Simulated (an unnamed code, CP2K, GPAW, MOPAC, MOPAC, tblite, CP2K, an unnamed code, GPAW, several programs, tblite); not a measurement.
# What cheap methods get right for RbCaCl3

Aim: run RbCaCl3 through methods of unlike cost and see what each gets.

Method: no spin polarisation, static lattice; gaps from single points on the cell relaxed beforehand with r²SCAN, in MOPAC, tblite, CP2K, the unnamed code, GPAW (versions at each run).

4 further runs of the same task are left out: 4 set aside as unsound or not needed.

### Step 1. The structure to begin with

The structure is monoclinic, space group Cm (No. 8). Conventional cell: a = 7.594 Å, b = 7.593 Å, c = 5.369 Å, α = 90.00°, β = 90.00°, γ = 90.00°. Rb (site symmetry m) has 12 Cl at 3.79 to 3.80 Å in its first shell of neighbours. Around Ca (site symmetry m) lie 6 Cl at 2.68 to 2.69 Å. Around Cl (site symmetry 1) lie 2 Ca at 2.68 Å and 4 Rb at 3.79 to 3.80 Å. Cl (site symmetry m) is surrounded by 2 Ca at 2.68 to 2.69 Å and 4 Rb at 3.80 Å.


Structure file:

```
Rb Ca Cl
1.0
     3.79676   -3.79674    0.00034
     3.79676    3.79674    0.00034
    -0.00062    0.00000    5.36939
Rb Ca Cl
1 1 3
Direct
  0.00187 0.00187 0.01190
  0.50153 0.50153 0.51278
  0.00151 0.50106 0.51306
  0.50193 0.50193 0.01284
  0.50106 0.00151 0.51306
```

The structure type (database structure) is imposed and need not be the compound's stable one.

### Step 2. PM7 (semi-empirical, MOPAC 23.2.5)

The gap of PM6 and PM7 is a difference of Hartree-Fock-like orbital energies, with no screening; it often comes out too large, and it hangs on the parameters.

File run.mop:

```
PM7 1SCF GRADIENTS AUX(PRECISION=6) THREADS=1
crystal as a cluster of 2x2x2 conventional cells

Rb 0.014196 1 7.593482 1 0.063899 1
Ca 3.808070 1 7.593482 1 2.753659 1
Cl 1.907847 1 9.490158 1 2.754969 1
Cl 3.811407 1 7.593482 1 0.069272 1
Cl 1.907847 1 5.696806 1 2.754969 1
Rb 0.013580 1 7.593482 1 5.433292 1
Ca 3.807455 1 7.593482 1 8.123053 1
Cl 1.907231 1 9.490158 1 8.124362 1
Cl 3.810791 1 7.593482 1 5.438665 1
Cl 1.907231 1 5.696806 1 8.124362 1
Rb 3.810959 1 11.390223 1 0.064242 1
Ca 7.604834 1 11.390223 1 2.754002 1
Cl 5.704610 1 13.286899 1 2.755312 1
Cl 7.608170 1 11.390223 1 0.069615 1
Cl 5.704610 1 9.493547 1 2.755312 1
Rb 3.810343 1 11.390223 1 5.433635 1
Ca 7.604218 1 11.390223 1 8.123396 1
Cl 5.703994 1 13.286899 1 8.124705 1
Cl 7.607554 1 11.390223 1 5.439008 1
Cl 5.703994 1 9.493547 1 8.124705 1
Rb 0.014196 1 0.000000 1 0.063899 1
Ca 3.808070 1 0.000000 1 2.753659 1
Cl 1.907847 1 1.896676 1 2.754969 1
Cl 3.811407 1 0.000000 1 0.069272 1
Cl 1.907847 1 13.290288 1 2.754969 1
Rb 0.013580 1 0.000000 1 5.433292 1
Ca 3.807455 1 0.000000 1 8.123053 1
Cl 1.907231 1 1.896676 1 8.124362 1
Cl 3.810791 1 0.000000 1 5.438665 1
Cl 1.907231 1 13.290288 1 8.124362 1
Rb 3.810959 1 3.796741 1 0.064242 1
Ca 7.604834 1 3.796741 1 2.754002 1
Cl 5.704610 1 5.693417 1 2.755312 1
Cl 7.608170 1 3.796741 1 0.069615 1
Cl 5.704610 1 1.900065 1 2.755312 1
Rb 3.810343 1 3.796741 1 5.433635 1
Ca 7.604218 1 3.796741 1 8.123396 1
Cl 5.703994 1 5.693417 1 8.124705 1
Cl 7.607554 1 3.796741 1 5.439008 1
Cl 5.703994 1 1.900065 1 8.124705 1
Rb 7.607723 1 7.593482 1 0.064584 1
Ca 11.401597 1 7.593482 1 2.754345 1
Cl 9.501374 1 9.490158 1 2.755654 1
Cl 11.404934 1 7.593482 1 0.069957 1
Cl 9.501374 1 5.696806 1 2.755654 1
Rb 7.607107 1 7.593482 1 5.433978 1
Ca 11.400982 1 7.593482 1 8.123739 1
Cl 9.500758 1 9.490158 1 8.125048 1
Cl 11.404318 1 7.593482 1 5.439351 1
Cl 9.500758 1 5.696806 1 8.125048 1
Rb 11.404486 1 11.390223 1 0.064927 1
Ca 0.011307 1 11.390223 1 2.753317 1
Cl 13.298137 1 13.286899 1 2.755997 1
Cl 0.014643 1 11.390223 1 0.068929 1
Cl 13.298137 1 9.493547 1 2.755997 1
Rb 11.403870 1 11.390223 1 5.434321 1
Ca 0.010691 1 11.390223 1 8.122710 1
Cl 13.297521 1 13.286899 1 8.125391 1
Cl 0.014027 1 11.390223 1 5.438323 1
Cl 13.297521 1 9.493547 1 8.125391 1
Rb 7.607723 1 0.000000 1 0.064584 1
Ca 11.401597 1 0.000000 1 2.754345 1
Cl 9.501374 1 1.896676 1 2.755654 1
Cl 11.404934 1 0.000000 1 0.069957 1
Cl 9.501374 1 13.290288 1 2.755654 1
Rb 7.607107 1 0.000000 1 5.433978 1
Ca 11.400982 1 0.000000 1 8.123739 1
Cl 9.500758 1 1.896676 1 8.125048 1
Cl 11.404318 1 0.000000 1 5.439351 1
Cl 9.500758 1 13.290288 1 8.125048 1
Rb 11.404486 1 3.796741 1 0.064927 1
Ca 0.011307 1 3.796741 1 2.753317 1
Cl 13.298137 1 5.693417 1 2.755997 1
Cl 0.014643 1 3.796741 1 0.068929 1
Cl 13.298137 1 1.900065 1 2.755997 1
Rb 11.403870 1 3.796741 1 5.434321 1
Ca 0.010691 1 3.796741 1 8.122710 1
Cl 13.297521 1 5.693417 1 8.125391 1
Cl 0.014027 1 3.796741 1 5.438323 1
Cl 13.297521 1 1.900065 1 8.125391 1
Tv 15.187054 1 0.000000 1 0.001371 1
Tv 0.000000 1 15.186964 1 0.000000 1
Tv -0.001232 1 0.000000 1 10.738787 1
```

Started as:

```bash
mopac run.mop
```

Log:

```text
be used
 *  1SCF       - DO 1 SCF AND THEN STOP
 *  THREADS=1  - MULTI-THREADING NOT USED
 *  T=         - A TIME OF 172800.0 SECONDS REQUESTED
 *  DUMP=N     - RESTART FILE WRITTEN EVERY 7200.0 SECONDS REQUESTED
 *  AUX        - OUTPUT AUXILIARY INFORMATION
 *  GRADIENTS  - ALL GRADIENTS TO BE PRINTED
 *******************************************************************************
PM7 1SCF GRADIENTS AUX(PRECISION=6) THREADS=1
 crystal as a cluster of 2x2x2 conventional cells

   ATOM   CHEMICAL          X               Y               Z
  NUMBER   SYMBOL      (ANGSTROMS)     (ANGSTROMS)     (ANGSTROMS)

     1      Rb          0.01419600  *   7.59348200  *   0.06389900  *
     2      Ca          3.80807000  *   7.59348200  *   2.75365900  *
     3      Cl          1.90784700  *   9.49015800  *   2.75496900  *
[... 79 lines of this table left out ...]
    83      Tv         -0.00123200  *   0.00000000  *  10.73878700  *

                   THE SYSTEM IS A SOLID

                UNIT CELL TRANSLATION VECTORS

              X                Y              Z
    T1 =    15.1870540      0.0000000      0.0013710
    T2 =     0.0000000     15.1869640      0.0000000
    T3 =    -0.0012320      0.0000000     10.7387870

          CARTESIAN COORDINATES

    NO.       ATOM           X           Y           Z

     1        Rb          0.0142      7.5935      0.0639
     2        Ca          3.8081      7.5935      2.7537
     3        Cl          1.9078      9.4902      2.7550
[... 76 lines of this table left out ...]
    80        Cl         13.2975      1.9001      8.1254

 General Reference for PM7:
 "Optimization of Parameters for Semiempirical Methods VI: More Modifications to the
 NDDO Approximations and Re-optimization of Parameters", J. J. P. Stewart, J. Mol. Mod., 1:32, 19 (2013)

           Empirical Formula: Rb16 Ca16 Cl48  =    80 atoms

      RHF CALCULATION, NO. OF DOUBLY OCCUPIED LEVELS = 192

                   THE SYSTEM IS A SOLID

                UNIT CELL TRANSLATION VECTORS

              X                Y              Z
    T1 =    15.1870540      0.0000000      0.0013710
    T2 =     0.0000000     15.1869640      0.0000000
    T3 =    -0.0012320      0.0000000     10.7387870

 -------------------------------------------------------------------------------
 PM7 1SCF GRADIENTS AUX(PRECISION=6) THREADS=1
 crystal as a cluster of 2x2x2 conventional cells

     1SCF WAS SPECIFIED, SO BFGS WAS NOT USED
     SCF FIELD WAS ACHIEVED

                              PM7 CALCULATION
                                                       MOPAC v23.2.5 Linux

          FINAL HEAT OF FORMATION =      -4510.81136 KCAL/MOL =  -18873.23473 KJ/MOL
          H.o.F. per unit cell    =       -281.92571 KCAL, for 16 unit cells, unit cell = Rb1 Ca1 Cl3

          GRADIENT NORM           =         88.45677          =       9.88977 PER ATOM
          IONIZATION POTENTIAL    =         10.367717 EV
          HOMO LUMO ENERGIES (EV) =        -10.368 -8.543
          NO. OF FILLED LEVELS    =        192
          MOLECULAR WEIGHT        =       3710.5088         POINT GROUP:  Cs

          VOLUME OF UNIT CELL     =       2476.850 CUBIC ANGSTROMS

          DENSITY                 =          2.488 GRAMS/CC
                              A   =         15.187 ANGSTROMS
                              B   =         15.187 ANGSTROMS
                              C   =         10.739 ANGSTROMS
                            ALPHA =         90.000 DEGREES
                            BETA  =         90.001 DEGREES
                            GAMMA =         90.000 DEGREES

[... 24 lines left out ...]
       FINAL  POINT  AND  DERIVATIVES
[... 164 lines left out ...]
    163         55 Cl    CARTESIAN X    13.298137     -0.062454  KCAL/ANGSTROM
    164         55 Cl    CARTESIAN Y     9.493547      0.016555  KCAL/ANGSTROM
    165         55 Cl    CARTESIAN Z     2.755997      0.064448  KCAL/ANGSTROM
    166         56 Rb    CARTESIAN X    11.403870      0.085427  KCAL/ANGSTROM
    167         56 Rb    CARTESIAN Y    11.390223     -0.000462  KCAL/ANGSTROM
    168         56 Rb    CARTESIAN Z     5.434321     -0.165018  KCAL/ANGSTROM
    169         57 Ca    CARTESIAN X     0.010691      0.010002  KCAL/ANGSTROM
    170         57 Ca    CARTESIAN Y    11.390223     -0.000107  KCAL/ANGSTROM
    171         57 Ca    CARTESIAN Z     8.122710     -0.000200  KCAL/ANGSTROM
    172         58 Cl    CARTESIAN X    13.297521     -0.058011  KCAL/ANGSTROM
    173         58 Cl    CARTESIAN Y    13.286899     -0.021654  KCAL/ANGSTROM
    174         58 Cl    CARTESIAN Z     8.125391      0.063809  KCAL/ANGSTROM
    175         59 Cl    CARTESIAN X     0.014027      0.026414  KCAL/ANGSTROM
    176         59 Cl    CARTESIAN Y    11.390223     -0.000084  KCAL/ANGSTROM
    177         59 Cl    CARTESIAN Z     5.438323      0.027098  KCAL/ANGSTROM
    178         60 Cl    CARTESIAN X    13.297521     -0.062733  KCAL/ANGSTROM
    179         60 Cl    CARTESIAN Y     9.493547      0.016024  KCAL/ANGSTROM
    180         60 Cl    CARTESIAN Z     8.125391      0.063809  KCAL/ANGSTROM
    181         61 Rb    CARTESIAN X     7.607723      0.079950  KCAL/ANGSTROM
    182         61 Rb    CARTESIAN Y     0.000000      0.000279  KCAL/ANGSTROM
    183         61 Rb    CARTESIAN Z     0.064584     -0.165953  KCAL/ANGSTROM
    184         62 Ca    CARTESIAN X    11.401597      0.014693  KCAL/ANGSTROM
    185         62 Ca    CARTESIAN Y     0.000000      0.005288  KCAL/ANGSTROM
    186         
[...]
  249         83 Tv    CARTESIAN Z    10.738787     64.113888  KCAL/ANGSTROM

   ATOM   CHEMICAL          X               Y               Z
  NUMBER   SYMBOL      (ANGSTROMS)     (ANGSTROMS)     (ANGSTROMS)

     1      Rb          0.01419600  *   7.59348200  *   0.06389900  *
     2      Ca          3.80807000  *   7.59348200  *   2.75365900  *
     3      Cl          1.90784700  *   9.49015800  *   2.75496900  *
[... 79 lines of this table left out ...]
    83      Tv         -0.00123200  *   0.00000000  *  10.73878700  *

                             CARTESIAN COORDINATES

   1   Rb        0.014196000     7.593482000     0.063899000
   2   Ca        3.808070000     7.593482000     2.753659000
   3   Cl        1.907847000     9.490158000     2.754969000
[... 76 lines of this table left out ...]
  80   Cl       13.297521000     1.900065000     8.125391000

           Empirical Formula: Rb16 Ca16 Cl48  =    80 atoms

                  EIGENVALUES
 -27.49477 -25.89154 -25.89153 -25.89153 -25.89153 -25.49481 -25.49211 -25.49211
 -25.12565 -25.12565 -25.11161 -25.11157 -25.11157 -25.11157 -25.10959 -24.87626
 -24.87626 -24.84534 -24.72418 -24.72402 -24.72402 -24.72402 -24.72401 -24.72323
[... 66 lines of this table left out ...]
  78.17582  78.31712  78.43036  78.43036  78.43037  78.43037  79.54302  80.34531

              NET ATOMIC CHARGES AND DIPOLE CONTRIBUTIONS

  ATOM NO.   TYPE          CHARGE      No. of ELECS.   s-Pop       p-Pop       d-Pop
    1         Rb           0.861266        0.1387     0.13873     0.00000
    2         Ca           1.447160        0.5528     0.47186     0.08098
    3         Cl          -0.762684        7.7627     1.97955     5.78139     0.00174
[... 76 lines of this table left out ...]
   80         Cl          -0.762698        7.7627     1.97955     5.78141     0.00174

          ATOMIC ORBITAL ELECTRON POPULATIONS

     Atom    s        px        py        pz      x^2-y^2     xz        z^2       yz        xy
    1 Rb   0.13873   0.00000   0.00000   0.00000
    2 Ca   0.47186   0.02638   0.02638   0.02821
    3 Cl   1.97955   1.89908   1.89908   1.98323   0.00026   0.00020   0.00037   0.00020   0.00071
[... 76 lines of this table left out ...]
   80 Cl   1.97955   1.89909   1.89909   1.98323   0.00026   0.00020   0.00037   0.00020   0.00071

 **********************
 *                    *
 * JOB ENDED NORMALLY *
 *                    *
 **********************

 == MOPAC DONE ==
```

Gap 1.83 eV. The 80 atoms of the cluster fold only a few k-points onto the zone centre, so gap and energy may not be converged in the cluster's size.

Further single points at scaled volumes (the reference cell, shape and fractional coordinates held; logs not shown):

| volume (Å³/atom) | energy (meV/atom, from the lowest) |
| --- | --- |
| 27.25 | 0.0 |
| 29.10 | 40.8 |
| 30.96 | 59.5 |
| 32.82 | 97.6 |
| 34.68 | 156.4 |

The lowest point lies at the end of the range, so no fit is made.

### Step 3. GFN1-xTB (tight binding, tblite 0.8.0)

File run.py:

```python
import json
from ase import Atoms
from ase.build import make_supercell
from ase.units import Bohr, GPa, Hartree
from tblite.interface import Calculator

atoms = Atoms(['Rb', 'Ca', 'Cl', 'Cl', 'Cl'],
              cell=[[3.79676352, -3.79674104, 0.00034279], [3.79676352, 3.79674104, 0.00034279], [-0.00061591, 0.0, 5.36939355]],
              scaled_positions=[[0.00187039, 0.00187039, 0.011900342], [0.501530614, 0.501530614, 0.512779618], [0.00151124, 0.501064856, 0.513055436], [0.50192941, 0.50192941, 0.012837168], [0.501064856, 0.00151124, 0.513055436]],
              pbc=True)
cluster = make_supercell(atoms, [[2, 2, 0], [-2, 2, 0], [0, 0, 2]])
calc = Calculator('GFN1-xTB', cluster.numbers, cluster.positions / Bohr, lattice=cluster.cell[:] / Bohr, periodic=cluster.pbc)
calc.set('temperature', 0.02 / Hartree)
calc.set('max-iter', 150)
res = calc.singlepoint()
levels = res.get('orbital-energies') * Hartree
nv = round(res.get('orbital-occupations').sum() / 2)
cells = len(cluster) // len(atoms)
out = {'energy_per_cell': res.get('energy') * Hartree / cells, 'homo': levels[nv - 1], 'lumo': levels[nv],
       'stress': (-res.get('virial') * Hartree / cluster.get_volume() / GPa).tolist(), 'charges': res.get('charges')[:len(atoms)].tolist(), 'electrons': 2 * nv / cells}
json.dump(out, open('results.json', 'w'))
for key, value in out.items():
    print(key, value)
```

Started as:

```bash
python run.py
```

Log:

```text
------------------------------------------------------------
  cycle        total energy    energy error   density error
------------------------------------------------------------
      1     -226.3693919481  -2.2609664E+02   6.7499616E-01
      2     -224.5454293928   1.8239626E+00   4.0169615E-01
      3      1970.393889575   2.1949393E+03   2.0127207E+00
      4     -225.6626596436  -2.1960565E+03   1.3101377E-01
      5     -218.8493178334   6.8133418E+00   3.2165554E-01
      6     -226.8089195158  -7.9596017E+00   4.7525896E-02
      7     -226.9064191337  -9.7499618E-02   4.5435911E-03
      8     -226.9055721351   8.4699857E-04   8.0224909E-03
      9     -226.9120893020  -6.5171669E-03   2.8141543E-03
     10     -226.9134250257  -1.3357236E-03   1.9758008E-03
     11     -226.9139426654  -5.1763978E-04   1.6479801E-03
     12     -226.9148923906  -9.4972520E-04   3.6827720E-04
     13     -226.9149517597  -5.9369115E-05   6.9637989E-05
     14     -226.9149542776  -2.5178674E-06   1.0502936E-05
     15     -226.9149542881  -1.0535388E-08   6.8464285E-06
------------------------------------------------------------

energy_per_cell -385.9169009897727
homo 17.169624488886317
lumo 21.48629356026068
stress [[-6.732630708104515, 0.0005843926283749331, 0.000855509437829799], [0.0005843926283749658, -6.732538570492734, 0.0007877709250345824], [0.000855509437829801, 0.00078777092503457, -6.488797951774039]]
charges [0.5180671852212628, 0.8877240542755139, -0.46539466752316266, -0.4722726701323019, -0.4655234918600813]
electrons 24.0
```

Gap 4.32 eV; pressure -6.7 GPa. The 80 atoms of the cluster fold only a few k-points onto the zone centre, so gap and energy may not be converged in the cluster's size. The state is unphysical (a highest filled level at 17 eV), so these numbers say nothing of the crystal.

### Step 4. PBE/DZVP (small basis, CP2K 2026.2)

A small atomic basis brings errors of its own in gap and pressure, and the grid adds noise to the pressure.

File run.inp:

```
&GLOBAL
 PROJECT run
 RUN_TYPE ENERGY_FORCE
 PRINT_LEVEL LOW
&END GLOBAL
&FORCE_EVAL
 METHOD QS
 STRESS_TENSOR ANALYTICAL
 &DFT
  BASIS_SET_FILE_NAME BASIS_MOLOPT
  POTENTIAL_FILE_NAME GTH_POTENTIALS
  &QS
   EXTRAPOLATION USE_GUESS
  &END QS
  &MGRID
   CUTOFF 500
   REL_CUTOFF 50
  &END MGRID
  &XC
   &XC_FUNCTIONAL PBE
   &END XC_FUNCTIONAL
  &END XC
  &KPOINTS
   SCHEME MONKHORST-PACK 5 5 5
   SYMMETRY F
   FULL_GRID F
  &END KPOINTS
  &SCF
   ADDED_MOS 11
   EPS_SCF 1e-6
   MAX_SCF 80
   &DIAGONALIZATION
   &END DIAGONALIZATION
   &MIXING
    METHOD BROYDEN_MIXING
    ALPHA 0.3
   &END MIXING
   &SMEAR
    METHOD FERMI_DIRAC
    ELECTRONIC_TEMPERATURE [K] 232
   &END SMEAR
   &PRINT
    &ITERATION_INFO
    &END ITERATION_INFO
   &END PRINT
  &END SCF
  &PRINT
   &BAND_STRUCTURE
    FILE_NAME bands.bs
    ADDED_MOS 6
    &KPOINT_SET
     UNITS B_VECTOR
     SPECIAL_POINT 0.00000000 0.00000000 0.00000000
     NPOINTS 0
    &END KPOINT_SET
    &KPOINT_SET
     UNITS B_VECTOR
     SPECIAL_POINT -0.49999704 0.49999704 0.00000000
     NPOINTS 0
    &END KPOINT_SET
    &KPOINT_SET
     UNITS B_VECTOR
     SPECIAL_POINT -0.50000000 -0.50000000 0.50000000
     NPOINTS 0
    &END KPOINT_SET
    &KPOINT_SET
     UNITS B_VECTOR
     SPECIAL_POINT 0.00000000 0.00000000 0.50000000
     NPOINTS 0
    &END KPOINT_SET
    &KPOINT_SET
     UNITS B_VECTOR
     SPECIAL_POINT -0.50000000 0.00000000 0.50000000
     NPOINTS 0
    &END KPOINT_SET
    &KPOINT_SET
     UNITS B_VECTOR
     SPECIAL_POINT -0.50000000 0.00000000 0.00000000
     NPOINTS 0
    &END KPOINT_SET
    &KPOINT_SET
     UNITS B_VECTOR
     SPECIAL_POINT 0.25000000 0.00000000 0.00000000
     NPOINTS 0
    &END KPOINT_SET
    &KPOINT_SET
     UNITS B_VECTOR
     SPECIAL_POINT 0.00000000 0.25000000 0.00000000
     NPOINTS 0
    &END KPOINT_SET
    &KPOINT_SET
     UNITS B_VECTOR
     SPECIAL_POINT 0.00000000 0.00000000 0.25000000
     NPOINTS 0
    &END KPOINT_SET
    &KPOINT_SET
     UNITS B_VECTOR
     SPECIAL_POINT 0.25000000 0.25000000 0.00000000
     NPOINTS 0
    &END KPOINT_SET
    &KPOINT_SET
     UNITS B_VECTOR
     SPECIAL_POINT 0.25000000 0.00000000 0.25000000
     NPOINTS 0
    &END KPOINT_SET
    &KPOINT_SET
     UNITS B_VECTOR
     SPECIAL_POINT 0.00000000 0.25000000 0.25000000
     NPOINTS 0
    &END KPOINT_SET
    &KPOINT_SET
     UNITS B_VECTOR
     SPECIAL_POINT 0.25000000 0.25000000 0.25000000
     NPOINTS 0
    &END KPOINT_SET
   &END BAND_STRUCTURE
  &END PRINT
 &END DFT
 &SUBSYS
  &CELL
   A 5.36941858 0.00000000 0.00000000
   B 0.00003182 5.36941858 0.00000000
   C -0.00009273 -0.00009273 5.36939359
  &END CELL
  &COORD
   SCALED
   Rb 0.00187039 0.00187039 0.01190034
   Ca 0.50153061 0.50153061 0.51277962
   Cl 0.00151124 0.50106486 0.51305544
   Cl 0.50192941 0.50192941 0.01283717
   Cl 0.50106486 0.00151124 0.51305544
  &END COORD
  &KIND Rb
   BASIS_SET DZVP-MOLOPT-SR-GTH
   POTENTIAL GTH-PBE
  &END KIND
  &KIND Ca
   BASIS_SET DZVP-MOLOPT-SR-GTH
   POTENTIAL GTH-PBE
  &END KIND
  &KIND Cl
   BASIS_SET DZVP-MOLOPT-SR-GTH
   POTENTIAL GTH-PBE
  &END KIND
 &END SUBSYS
 &PRINT
  &STRESS_TENSOR
  &END STRESS_TENSOR
  &FORCES
  &END FORCES
 &END PRINT
&END FORCE_EVAL
```

Started as:

```bash
cp2k.psmp -i run.inp
```

Log, shortened:

```text
[...]
 CP2K| version string:                                       CP2K version 2026.2
[...]
                             - Atoms:                                          5
[...]
                             - Spherical basis functions:                     67
[...]
 Number of electrons:                                                         40
[...]
     1 NoMix/Diag. 0.30E+00     1.94750426      -106.1496083940 -1.06E+02
[...]
    13 Broy./Diag. 0.30E+00     0.00000039      -106.1424346147 -6.60E-06
  *** SCF run converged in    13 steps ***
[...]
  Overlap energy of the core charge distribution:               0.00000000000000
  Self energy of the core charge distribution:               -220.10529747402788
  Core Hamiltonian energy:                                     50.78660809758326
  Hartree energy:                                              80.97588460159119
  Exchange-correlation energy:                                -17.79962983983464
  Electronic entropic energy:                                  -0.00000000000000
  Fermi energy:                                                 0.17972359788331
  Total energy:                                              -106.14243461468806
  Total energy (extrapolated to T->0):                       -106.14243461468806
[...]
 ENERGY| Total FORCE_EVAL ( QS ) energy [hartree]           -106.142430095231745
 FORCES| Atomic forces [hartree/bohr]
 FORCES|   Atom     x               y               z               |f|
 FORCES|      1  4.29530601E-06  4.29528058E-06  7.95618068E-06   1.00099900E-05
 FORCES|      2  1.85926027E-06  1.85924912E-06 -1.15312853E-06   2.87112547E-06
 FORCES|      3  1.46769375E-05  9.92691292E-06 -2.78595942E-06   1.79364897E-05
 FORCES|      4 -1.63175465E-05 -1.63174497E-05 -1.26892739E-05   2.63351317E-05
 FORCES|      5  9.92699995E-06  1.46768786E-05 -2.78595940E-06   1.79364897E-05
 FORCES| Sum     1.44409572E-05  1.44408715E-05 -1.14581406E-05
 FORCES| Total atomic force                                       2.34172800E-05
[...]
```

Wall time 25 s (2 threads of Arm Neoverse N1, shared host); peak memory 0.43 GiB.

Gap 5.02 eV; pressure 1.0 GPa.

Further single points at scaled volumes (the reference cell, shape and fractional coordinates held; logs not shown):

| volume (Å³/atom) | energy (meV/atom, from the lowest) |
| --- | --- |
| 27.25 | 74.4 |
| 29.10 | 24.6 |
| 30.96 | 2.3 |
| 32.82 | 0.0 |
| 34.68 | 12.2 |

A third-order Birch-Murnaghan fit gives V₀ = 32.13 Å³ an atom and B₀ = 24 GPa, with shape and fractional coordinates held.

[end of part 1 of 2]
